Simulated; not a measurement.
# LiPt: one cell under several functionals

How much do pressure and electronic structure of LiPt hang on the functional? The cell is held and solved under LDA, PBEsol, r²SCAN. Some runs scale the volume too.

Computed with an electronic-structure code (DFT, scalar-relativistic, functionals as named in each step, unless a step's input says otherwise).

### 1 The structure to begin with

Symmetry: P-6m2, No. 187, hexagonal system. Conventional cell: a = 2.728 Å, b = 2.728 Å, c = 4.226 Å, α = 90.00°, β = 90.00°, γ = 120.00°. Li (site symmetry -6m2) is surrounded by 6 Pt at 2.64 Å and 6 Li at 2.73 Å. Pt (site symmetry -6m2) has 6 Li at 2.64 Å and 6 Pt at 2.73 Å as nearest neighbours.

Coordinates:

```
CELL_PARAMETERS angstrom
2.72800 0.00000 0.00000
-1.36400 2.36252 0.00000
0.00000 0.00000 4.22600
ATOMIC_POSITIONS crystal
Li 0.00000 0.00000 0.50000
Pt 0.66667 0.33333 0.00000
```

Atoms are numbered in the order of the input: Li1, Pt2.

### 2 LDA, LAPW

input.yaml reads:

```yaml
crystal:
  lattice:
    - [2.7280011685, 0.0, 0.0]
    - [-1.3640005842, 2.3625183135, 0.0]
    - [0.0, 0.0, 4.226]
  atoms:
    - { symbol: Li, position: [0.0, 0.0, 0.5] }
    - { symbol: Pt, position: [0.6666666667, 0.3333333333, 0.0] }
kpoints:
  mp_grid: { grid: [17, 17, 10] }
  band_path:
    path:
      - [0.0, 0.0, 0.0]
      - [0.5, 0.0, 0.0]
      - [0.3333333333, 0.3333333333, 0.0]
      - [0.0, 0.0, 0.0]
      - [0.0, 0.0, 0.5]
      - [0.5, 0.0, 0.5]
      - [0.3333333333, 0.3333333333, 0.5]
      - [0.0, 0.0, 0.5]
      - [0.5, 0.0, 0.5]
    npoints: 5
scf:
  occupations: { method: fermi_dirac, width: 0.03 }
hamiltonian:
  xc: lda
  pseudopotentials: { kind: all_electron, lapw: { basis_error: 0.0005 } }
output:
  forces: true
  stress: true
  eigenvalues: true
```

The run is started by

```console
$ dft run input.yaml --threads 1 --pin off --max-ram 2048MiB --backend cpu --events-out ev --progress --plain --runs-dir out
```

What it wrote, cut to the lines that bear on the results:

```text
LAPW: plane waves up to 8.898 Å⁻¹, error target 5.0e-4 eV per atom; small_component_spin mean_spin; Li in spheres of 1.271 Å, 3 of its electrons in bands, Dirac shells []; Pt in spheres of 1.364 Å, 42 of its electrons in bands, Dirac shells []
[...]
Pseudopotentials: kind: all_electron
Pseudopotential: Li, LAPW, valence charge 3, Koelling and Harmon's equation, gaussian nucleus
Pseudopotential: Pt, LAPW, valence charge 42, Koelling and Harmon's equation, gaussian nucleus
Functional definition: SPW92
[...]
Crystal: 2 atoms, lattice volume = 27.236 Å³
Basis set: ecut = 301.65774941778017 eV, 311 PW (Γ), exchange–correlation at level 2
Bands: 27, of which v1, the nominal top of the filled ones, is band 23 counted from 1 (22 counted from 0)
Symmetry: 12 space group operations
Space group: P-6m2 (ITA 187), of the structure as read, at distance tolerance 3.0e-5 Å
k-points: 198 of 2890 (time reversal used)
[...]
SCF iter   1: F=—  HF=-500883.258400 eV  |F-HF|=—  |Δ(HF+E_count)|=         —  Δρ=4.97e-2  dr2=1.35e0  ethr=3.00e-3  ⟨swp⟩=2.0  Hψ=34294  notcnv=0
[...]
the basis was enlarged: its passes take 868.7 KiB over the memory plan, 1 of 1 planned eigensolver slots
[...]
SCF iter   7: F=-500882.351101 eV  HF=-500882.351101 eV  |F-HF|=4.85e-8  |Δ(HF+E_count)|=   3.57e-8  Δρ=8.66e-6  dr2=1.79e-8  ethr=5.01e-9  ⟨swp⟩=2.2  Hψ=15562  notcnv=0
[...]
NSCF: frozen V_eff on 41 k-points
SCF converged after 7 iterations
Free energy (F): -500882.351101 eV
[...]
E sigma→0 (E₀):  -500882.350170 eV
Entropy (-TS):   -0.001861 eV (-0.930 meV/atom)
Fermi energy:    16.892137 eV
[...]
--- Forces (eV/Å), atoms counted from 1 ---
  atom   1  Li     0.00000000     0.00000000     0.00000000
  atom   2  Pt    -0.00000000    -0.00000000    -0.00000000
[...]
--- Stress (GPa, compression-positive) ---
       -6.031886       0.000000      -0.000000
        0.000000      -6.031886      -0.000000
       -0.000000      -0.000000      -3.959637
  P = ⅓ Tr σ = -5.3411 GPa (-53.411 kbar)
--- Band table (eV; the first three rows and the last of 198) ---
[...]
```

Run time: 88 s. Hardware: 1 thread of Arm Neoverse V2, shared host; peak memory 0.64 GiB.

Result: pressure -5.34 GPa; no gap.

### 3 LDA, PAW

Changes to input.yaml since step 2:

```diff
@@ -26,3 +26,3 @@
   xc: lda
-  pseudopotentials: { kind: all_electron, lapw: { basis_error: 0.0005 } }
+  pseudopotentials: { kind: paw }
 output:
@@ -31 +31,2 @@
   eigenvalues: true
+  efg: { contact_densities: true }
```

The run is started by

```console
$ dft run input.yaml --threads 1 --pin off --max-ram 2048MiB --backend cpu --events-out ev --progress --plain --runs-dir out
```

What it wrote, cut to the lines that bear on the results:

```text
Pt: output.efg is read without spin–orbit coupling, which moves field gradients at and beside such atoms by some per cent and up to a factor of two; PAW files take it under magnetization.noncollinear and magnetization.spin_orbit
[...]
Pseudopotentials: kind: paw
Pseudopotential: Li, paw, valence charge 3, recommended cutoff 420 eV (normal)
Pseudopotential: Pt, paw, valence charge 18, recommended cutoff 420 eV (normal)
Functional definition: SPW92
[...]
Crystal: 2 atoms, lattice volume = 27.236 Å³
Basis set: ecut = 420 eV, 537 PW (Γ)
Bands: 15, of which v1, the nominal top of the filled ones, is band 11 counted from 1 (10 counted from 0)
Symmetry: 12 space group operations
Space group: P-6m2 (ITA 187), of the structure as read, at distance tolerance 3.0e-5 Å
k-points: 198 of 2890 (time reversal used)
[...]
--- Forces (eV/Å), atoms counted from 1 ---
  atom   1  Li     0.00000000     0.00000000     0.00000000
  atom   2  Pt    -0.00000000    -0.00000000    -0.00000000
[...]
--- Stress (GPa, compression-positive) ---
       -6.030927       0.000000       0.000000
        0.000000      -6.030927      -0.000000
        0.000000      -0.000000      -4.008676
  P = ⅓ Tr σ = -5.3568 GPa (-53.568 kbar)
--- PAW observables at the nuclei: V_zz in 10²¹ V/m², potentials from the cell's mean, atoms counted from 1 ---
  atom   1  Li V_zz =    -0.251476   η = 0.0000   by run symmetry: allowed
            electrostatic potential = -177.113471 V   contact ρ = 91.633166 e/Å³
  atom   2  Pt V_zz =   +19.951455   η = 0.0000   by run symmetry: allowed
            electrostatic potential = -16117.648425 V   contact ρ = 12038682.176515 e/Å³
--- Band table (eV; the first three rows and the last of 198) ---
  k-point 0: bands = ["-84.6183", "-38.6001", "-38.6001", "-38.5734", "-30.8279", "5.4616", "9.0879", "10.4604", "10.4604", "12.9118", "12.9118", "14.0198", "21.0238", "29.6574", "30.3386"]
[...]
```

Run time: 10 s. Hardware: 1 thread of Arm Neoverse V2, shared host; peak memory 0.4 GiB.

Read from it: pressure -5.36 GPa; no gap; Vzz Li1 -0.25 (η = 0.00), Pt2 19.95 (η = 0.00) (10²¹ V/m²).

### 4 LDA, LAPW, volume × 0.96

input.yaml reads:

```yaml
crystal:
  lattice:
    - [2.6911317682, 0.0, 0.0]
    - [-1.3455658841, 2.3305884762, 0.0]
    - [0.0, 0.0, 4.1688848904]
  atoms:
    - { symbol: Li, position: [0.0, 0.0, 0.5] }
    - { symbol: Pt, position: [0.6666666667, 0.3333333333, 0.0] }
kpoints:
  mp_grid: { grid: [17, 17, 10] }
scf:
  occupations: { method: fermi_dirac, width: 0.03 }
hamiltonian:
  xc: lda
  pseudopotentials: { kind: all_electron, lapw: { basis_error: 0.0005 } }
output:
  forces: true
  stress: true
  eigenvalues: true
```

The run is started by

```console
$ dft run input.yaml --threads 1 --pin off --max-ram 2048MiB --backend cpu --events-out ev --progress --plain --runs-dir out
```

What it wrote, cut to the lines that bear on the results:

```text
LAPW: plane waves up to 9.042 Å⁻¹, error target 5.0e-4 eV per atom; small_component_spin mean_spin; Li in spheres of 1.254 Å, 3 of its electrons in bands, Dirac shells []; Pt in spheres of 1.346 Å, 42 of its electrons in bands, Dirac shells []
[...]
Pseudopotentials: kind: all_electron
Pseudopotential: Li, LAPW, valence charge 3, Koelling and Harmon's equation, gaussian nucleus
Pseudopotential: Pt, LAPW, valence charge 42, Koelling and Harmon's equation, gaussian nucleus
Functional definition: SPW92
[...]
Crystal: 2 atoms, lattice volume = 26.147 Å³
Basis set: ecut = 311.4998445022431 eV, 311 PW (Γ), exchange–correlation at level 2
Bands: 27, of which v1, the nominal top of the filled ones, is band 23 counted from 1 (22 counted from 0)
Symmetry: 12 space group operations
Space group: P-6m2 (ITA 187), of the structure as read, at distance tolerance 3.0e-5 Å
[...]
SCF iter   1: F=—  HF=-500883.308826 eV  |F-HF|=—  |Δ(HF+E_count)|=         —  Δρ=5.32e-2  dr2=1.49e0  ethr=3.32e-3  ⟨swp⟩=2.0  Hψ=34288  notcnv=0
[...]
the basis was enlarged: its passes take 1.2 MiB over the memory plan, 1 of 1 planned eigensolver slots
[...]
SCF iter   7: F=-500882.369384 eV  HF=-500882.369384 eV  |F-HF|=2.29e-8  |Δ(HF+E_count)|=   2.64e-8  Δρ=6.26e-6  dr2=8.74e-9  ethr=4.45e-9  ⟨swp⟩=2.1  Hψ=15508  notcnv=0
[...]
SCF converged after 7 iterations
Free energy (F): -500882.369384 eV
[...]
E sigma→0 (E₀):  -500882.368575 eV
Entropy (-TS):   -0.001618 eV (-0.809 meV/atom)
Fermi energy:    17.822459 eV
[...]
--- Forces (eV/Å), atoms counted from 1 ---
  atom   1  Li     0.00000000     0.00000000     0.00000000
  atom   2  Pt    -0.00000000    -0.00000000     0.00000000
[...]
--- Stress (GPa, compression-positive) ---
        0.570302      -0.000000      -0.000000
        0.000000       0.570302      -0.000000
       -0.000000      -0.000000      -0.547360
  P = ⅓ Tr σ = 0.1977 GPa (1.977 kbar)
--- Band table (eV; the first three rows and the last of 198) ---
[...]
```

Run time: 85 s. Hardware: 1 thread of Arm Neoverse V2, shared host; peak memory 0.64 GiB.

Result: pressure 0.20 GPa; no gap.

### 5 LDA, PAW, volume × 0.96

Changes to input.yaml since step 4:

```diff
@@ -14,3 +14,3 @@
   xc: lda
-  pseudopotentials: { kind: all_electron, lapw: { basis_error: 0.0005 } }
+  pseudopotentials: { kind: paw }
 output:
@@ -19 +19,2 @@
   eigenvalues: true
+  efg: { contact_densities: true }
```

The run is started by

```console
$ dft run input.yaml --threads 1 --pin off --max-ram 2048MiB --backend cpu --events-out ev --progress --plain --runs-dir out
```

What it wrote, cut to the lines that bear on the results:

```text
Pt: output.efg is read without spin–orbit coupling, which moves field gradients at and beside such atoms by some per cent and up to a factor of two; PAW files take it under magnetization.noncollinear and magnetization.spin_orbit
[...]
Pseudopotentials: kind: paw
Pseudopotential: Li, paw, valence charge 3, recommended cutoff 420 eV (normal)
Pseudopotential: Pt, paw, valence charge 18, recommended cutoff 420 eV (normal)
Functional definition: SPW92
[...]
Crystal: 2 atoms, lattice volume = 26.147 Å³
Basis set: ecut = 420 eV, 523 PW (Γ)
Bands: 15, of which v1, the nominal top of the filled ones, is band 11 counted from 1 (10 counted from 0)
Symmetry: 12 space group operations
Space group: P-6m2 (ITA 187), of the structure as read, at distance tolerance 3.0e-5 Å
k-points: 198 of 2890 (time reversal used)
[...]
--- Forces (eV/Å), atoms counted from 1 ---
  atom   1  Li     0.00000000     0.00000000     0.00000000
  atom   2  Pt    -0.00000000    -0.00000000     0.00000000
[...]
--- Stress (GPa, compression-positive) ---
        0.569938       0.000000      -0.000000
        0.000000       0.569938      -0.000000
       -0.000000      -0.000000      -0.605652
  P = ⅓ Tr σ = 0.1781 GPa (1.781 kbar)
--- PAW observables at the nuclei: V_zz in 10²¹ V/m², potentials from the cell's mean, atoms counted from 1 ---
  atom   1  Li V_zz =    -0.256633   η = 0.0000   by run symmetry: allowed
            electrostatic potential = -178.082437 V   contact ρ = 91.674642 e/Å³
  atom   2  Pt V_zz =   +23.034224   η = 0.0000   by run symmetry: allowed
            electrostatic potential = -16118.492877 V   contact ρ = 12038701.721997 e/Å³
--- Band table (eV; the first three rows and the last of 198) ---
  k-point 0: bands = ["-83.9552", "-37.9144", "-37.9144", "-37.9118", "-30.0345", "5.9369", "9.6431", "11.0580", "11.0580", "13.6804", "13.6804", "14.7170", "22.0993", "30.4809", "31.4935"]
[...]
```

It took 7.7 s on 1 thread of Arm Neoverse V2, shared host; peak memory 0.4 GiB.

In short: pressure 0.18 GPa; no gap; Vzz Li1 -0.26 (η = 0.00), Pt2 23.03 (η = 0.00) (10²¹ V/m²).

### 6 PBEsol, LAPW

input.yaml reads:

```yaml
crystal:
  lattice:
    - [2.7280011685, 0.0, 0.0]
    - [-1.3640005842, 2.3625183135, 0.0]
    - [0.0, 0.0, 4.226]
  atoms:
    - { symbol: Li, position: [0.0, 0.0, 0.5] }
    - { symbol: Pt, position: [0.6666666667, 0.3333333333, 0.0] }
kpoints:
  mp_grid: { grid: [17, 17, 10] }
  band_path:
    path:
      - [0.0, 0.0, 0.0]
      - [0.5, 0.0, 0.0]
      - [0.3333333333, 0.3333333333, 0.0]
      - [0.0, 0.0, 0.0]
      - [0.0, 0.0, 0.5]
      - [0.5, 0.0, 0.5]
      - [0.3333333333, 0.3333333333, 0.5]
      - [0.0, 0.0, 0.5]
      - [0.5, 0.0, 0.5]
    npoints: 5
scf:
  occupations: { method: fermi_dirac, width: 0.03 }
hamiltonian:
  xc: pbesol
  pseudopotentials: { kind: all_electron, lapw: { basis_error: 0.0005 } }
output:
  forces: true
  stress: true
  eigenvalues: true
```

The run is started by

```console
$ dft run input.yaml --threads 1 --pin off --max-ram 2048MiB --backend cpu --events-out ev --progress --plain --runs-dir out
```

What it wrote, cut to the lines that bear on the results:

```text
LAPW: plane waves up to 8.900 Å⁻¹, error target 5.0e-4 eV per atom; small_component_spin mean_spin; Li in spheres of 1.271 Å, 3 of its electrons in bands, Dirac shells []; Pt in spheres of 1.364 Å, 42 of its electrons in bands, Dirac shells []
[...]
Pseudopotentials: kind: all_electron
Pseudopotential: Li, LAPW, valence charge 3, Koelling and Harmon's equation, gaussian nucleus
Pseudopotential: Pt, LAPW, valence charge 42, Koelling and Harmon's equation, gaussian nucleus
Functional definition: PBEsol
[...]
Crystal: 2 atoms, lattice volume = 27.236 Å³
Basis set: ecut = 301.76670747117 eV, 311 PW (Γ), exchange–correlation at level 2
Bands: 27, of which v1, the nominal top of the filled ones, is band 23 counted from 1 (22 counted from 0)
Symmetry: 12 space group operations
Space group: P-6m2 (ITA 187), of the structure as read, at distance tolerance 3.0e-5 Å
[...]
the basis was enlarged: its passes take 1.1 MiB over the memory plan, 1 of 1 planned eigensolver slots
[...]
SCF iter   7: F=-501022.298063 eV  HF=-501022.298063 eV  |F-HF|=5.87e-8  |Δ(HF+E_count)|=   1.97e-7  Δρ=1.02e-5  dr2=4.46e-8  ethr=3.78e-9  ⟨swp⟩=3.0  Hψ=16190  notcnv=0
[...]
NSCF: frozen V_eff on 41 k-points
SCF converged after 7 iterations
Free energy (F): -501022.298063 eV
[...]
E sigma→0 (E₀):  -501022.297179 eV
Entropy (-TS):   -0.001767 eV (-0.883 meV/atom)
Fermi energy:    17.063227 eV
[...]
--- Forces (eV/Å), atoms counted from 1 ---
  atom   1  Li     0.00000000     0.00000000     0.00000000
  atom   2  Pt    -0.00000000    -0.00000000    -0.00000000
[...]
--- Stress (GPa, compression-positive) ---
       -2.103470       0.000000      -0.000000
        0.000000      -2.103470      -0.000000
       -0.000000      -0.000000      -0.680686
  P = ⅓ Tr σ = -1.6292 GPa (-16.292 kbar)
--- Band table (eV; the first three rows and the last of 198) ---
[...]
```

It took 89 s on 1 thread of Arm Neoverse V2, shared host; peak memory 0.64 GiB.

Result: pressure -1.63 GPa; no gap.

### 7 PBEsol, PAW

Changes to input.yaml since step 6:

```diff
@@ -26,3 +26,3 @@
   xc: pbesol
-  pseudopotentials: { kind: all_electron, lapw: { basis_error: 0.0005 } }
+  pseudopotentials: { kind: paw }
 output:
@@ -31 +31,2 @@
   eigenvalues: true
+  efg: { contact_densities: true }
```

The run is started by

```console
$ dft run input.yaml --threads 1 --pin off --max-ram 2048MiB --backend cpu --events-out ev --progress --plain --runs-dir out
```

What it wrote, cut to the lines that bear on the results:

```text
Pt: output.efg is read without spin–orbit coupling, which moves field gradients at and beside such atoms by some per cent and up to a factor of two; PAW files take it under magnetization.noncollinear and magnetization.spin_orbit
[...]
Pseudopotentials: kind: paw
Pseudopotential: Li, paw, valence charge 3, recommended cutoff 420 eV (normal)
Pseudopotential: Pt, paw, valence charge 18, recommended cutoff 420 eV (normal)
Functional definition: PBEsol
[...]
Crystal: 2 atoms, lattice volume = 27.236 Å³
Basis set: ecut = 420 eV, 537 PW (Γ), exchange–correlation on 40×40×60 points (8 copies of the dense FFT grid, shifted against one another)
Bands: 15, of which v1, the nominal top of the filled ones, is band 11 counted from 1 (10 counted from 0)
Symmetry: 12 space group operations
Space group: P-6m2 (ITA 187), of the structure as read, at distance tolerance 3.0e-5 Å
[...]
--- Forces (eV/Å), atoms counted from 1 ---
  atom   1  Li    -0.00000000     0.00000000     0.00000000
  atom   2  Pt    -0.00000000    -0.00000000    -0.00000000
[...]
--- Stress (GPa, compression-positive) ---
       -2.066813       0.000000       0.000000
       -0.000000      -2.066813      -0.000000
        0.000000      -0.000000      -0.667567
  P = ⅓ Tr σ = -1.6004 GPa (-16.004 kbar)
--- PAW observables at the nuclei: V_zz in 10²¹ V/m², potentials from the cell's mean, atoms counted from 1 ---
  atom   1  Li V_zz =    -0.241111   η = 0.0000   by run symmetry: allowed
            electrostatic potential = -178.021849 V   contact ρ = 93.289476 e/Å³
  atom   2  Pt V_zz =   +20.626682   η = 0.0000   by run symmetry: allowed
            electrostatic potential = -16117.487957 V   contact ρ = 12069447.308457 e/Å³
--- Band table (eV; the first three rows and the last of 198) ---
  k-point 0: bands = ["-84.3582", "-38.4061", "-38.4061", "-38.3768", "-30.9910", "5.6343", "9.2487", "10.6460", "10.6460", "13.0839", "13.0839", "14.2154", "21.1590", "29.7705", "30.7897"]
[...]
```

Wall time 11 s (1 thread of Arm Neoverse V2, shared host); peak memory 0.41 GiB.

Result: pressure -1.60 GPa; no gap; Vzz Li1 -0.24 (η = 0.00), Pt2 20.63 (η = 0.00) (10²¹ V/m²).

### 8 PBEsol, LAPW, volume × 1.04

input.yaml reads:

```yaml
crystal:
  lattice:
    - [2.7639000375, 0.0, 0.0]
    - [-1.3819500187, 2.393607646, 0.0]
    - [0.0, 0.0, 4.2816116405]
  atoms:
    - { symbol: Li, position: [0.0, 0.0, 0.5] }
    - { symbol: Pt, position: [0.6666666667, 0.3333333333, 0.0] }
kpoints:
  mp_grid: { grid: [17, 17, 10] }
scf:
  occupations: { method: fermi_dirac, width: 0.03 }
hamiltonian:
  xc: pbesol
  pseudopotentials: { kind: all_electron, lapw: { basis_error: 0.0005 } }
output:
  forces: true
  stress: true
  eigenvalues: true
```

The run is started by

```console
$ dft run input.yaml --threads 1 --pin off --max-ram 2048MiB --backend cpu --events-out ev --progress --plain --runs-dir out
```

What it wrote, cut to the lines that bear on the results:

```text
LAPW: plane waves up to 8.764 Å⁻¹, error target 5.0e-4 eV per atom; small_component_spin mean_spin; Li in spheres of 1.288 Å, 3 of its electrons in bands, Dirac shells []; Pt in spheres of 1.382 Å, 42 of its electrons in bands, Dirac shells []
[...]
Pseudopotentials: kind: all_electron
Pseudopotential: Li, LAPW, valence charge 3, Koelling and Harmon's equation, gaussian nucleus
Pseudopotential: Pt, LAPW, valence charge 42, Koelling and Harmon's equation, gaussian nucleus
Functional definition: PBEsol
[...]
Crystal: 2 atoms, lattice volume = 28.326 Å³
Basis set: ecut = 292.6283104775489 eV, 311 PW (Γ), exchange–correlation at level 2
Bands: 27, of which v1, the nominal top of the filled ones, is band 23 counted from 1 (22 counted from 0)
Symmetry: 12 space group operations
Space group: P-6m2 (ITA 187), of the structure as read, at distance tolerance 3.0e-5 Å
[...]
SCF iter   1: F=—  HF=-501023.166209 eV  |F-HF|=—  |Δ(HF+E_count)|=         —  Δρ=4.82e-2  dr2=1.34e0  ethr=2.98e-3  ⟨swp⟩=2.0  Hψ=34321  notcnv=0
[...]
the basis was enlarged: its passes take 1.1 MiB over the memory plan, 1 of 1 planned eigensolver slots
[...]
SCF iter   7: F=-501022.270823 eV  HF=-501022.270823 eV  |F-HF|=2.57e-8  |Δ(HF+E_count)|=   4.01e-7  Δρ=8.35e-6  dr2=2.50e-8  ethr=2.58e-9  ⟨swp⟩=3.0  Hψ=16262  notcnv=0
[...]
SCF converged after 7 iterations
Free energy (F): -501022.270823 eV
[...]
E sigma→0 (E₀):  -501022.269847 eV
Entropy (-TS):   -0.001951 eV (-0.976 meV/atom)
Fermi energy:    16.204790 eV
[...]
--- Forces (eV/Å), atoms counted from 1 ---
  atom   1  Li     0.00000000     0.00000000     0.00000000
  atom   2  Pt     0.00000000    -0.00000000    -0.00000000
[...]
--- Stress (GPa, compression-positive) ---
       -7.463625      -0.000000       0.000000
        0.000000      -7.463625       0.000000
        0.000000       0.000000      -3.646246
  P = ⅓ Tr σ = -6.1912 GPa (-61.912 kbar)
--- Band table (eV; the first three rows and the last of 198) ---
[...]
```

Wall time 84 s (1 thread of Arm Neoverse V2, shared host); peak memory 0.64 GiB.

Result: pressure -6.19 GPa; no gap.

(Continued in part 2 of 2.)
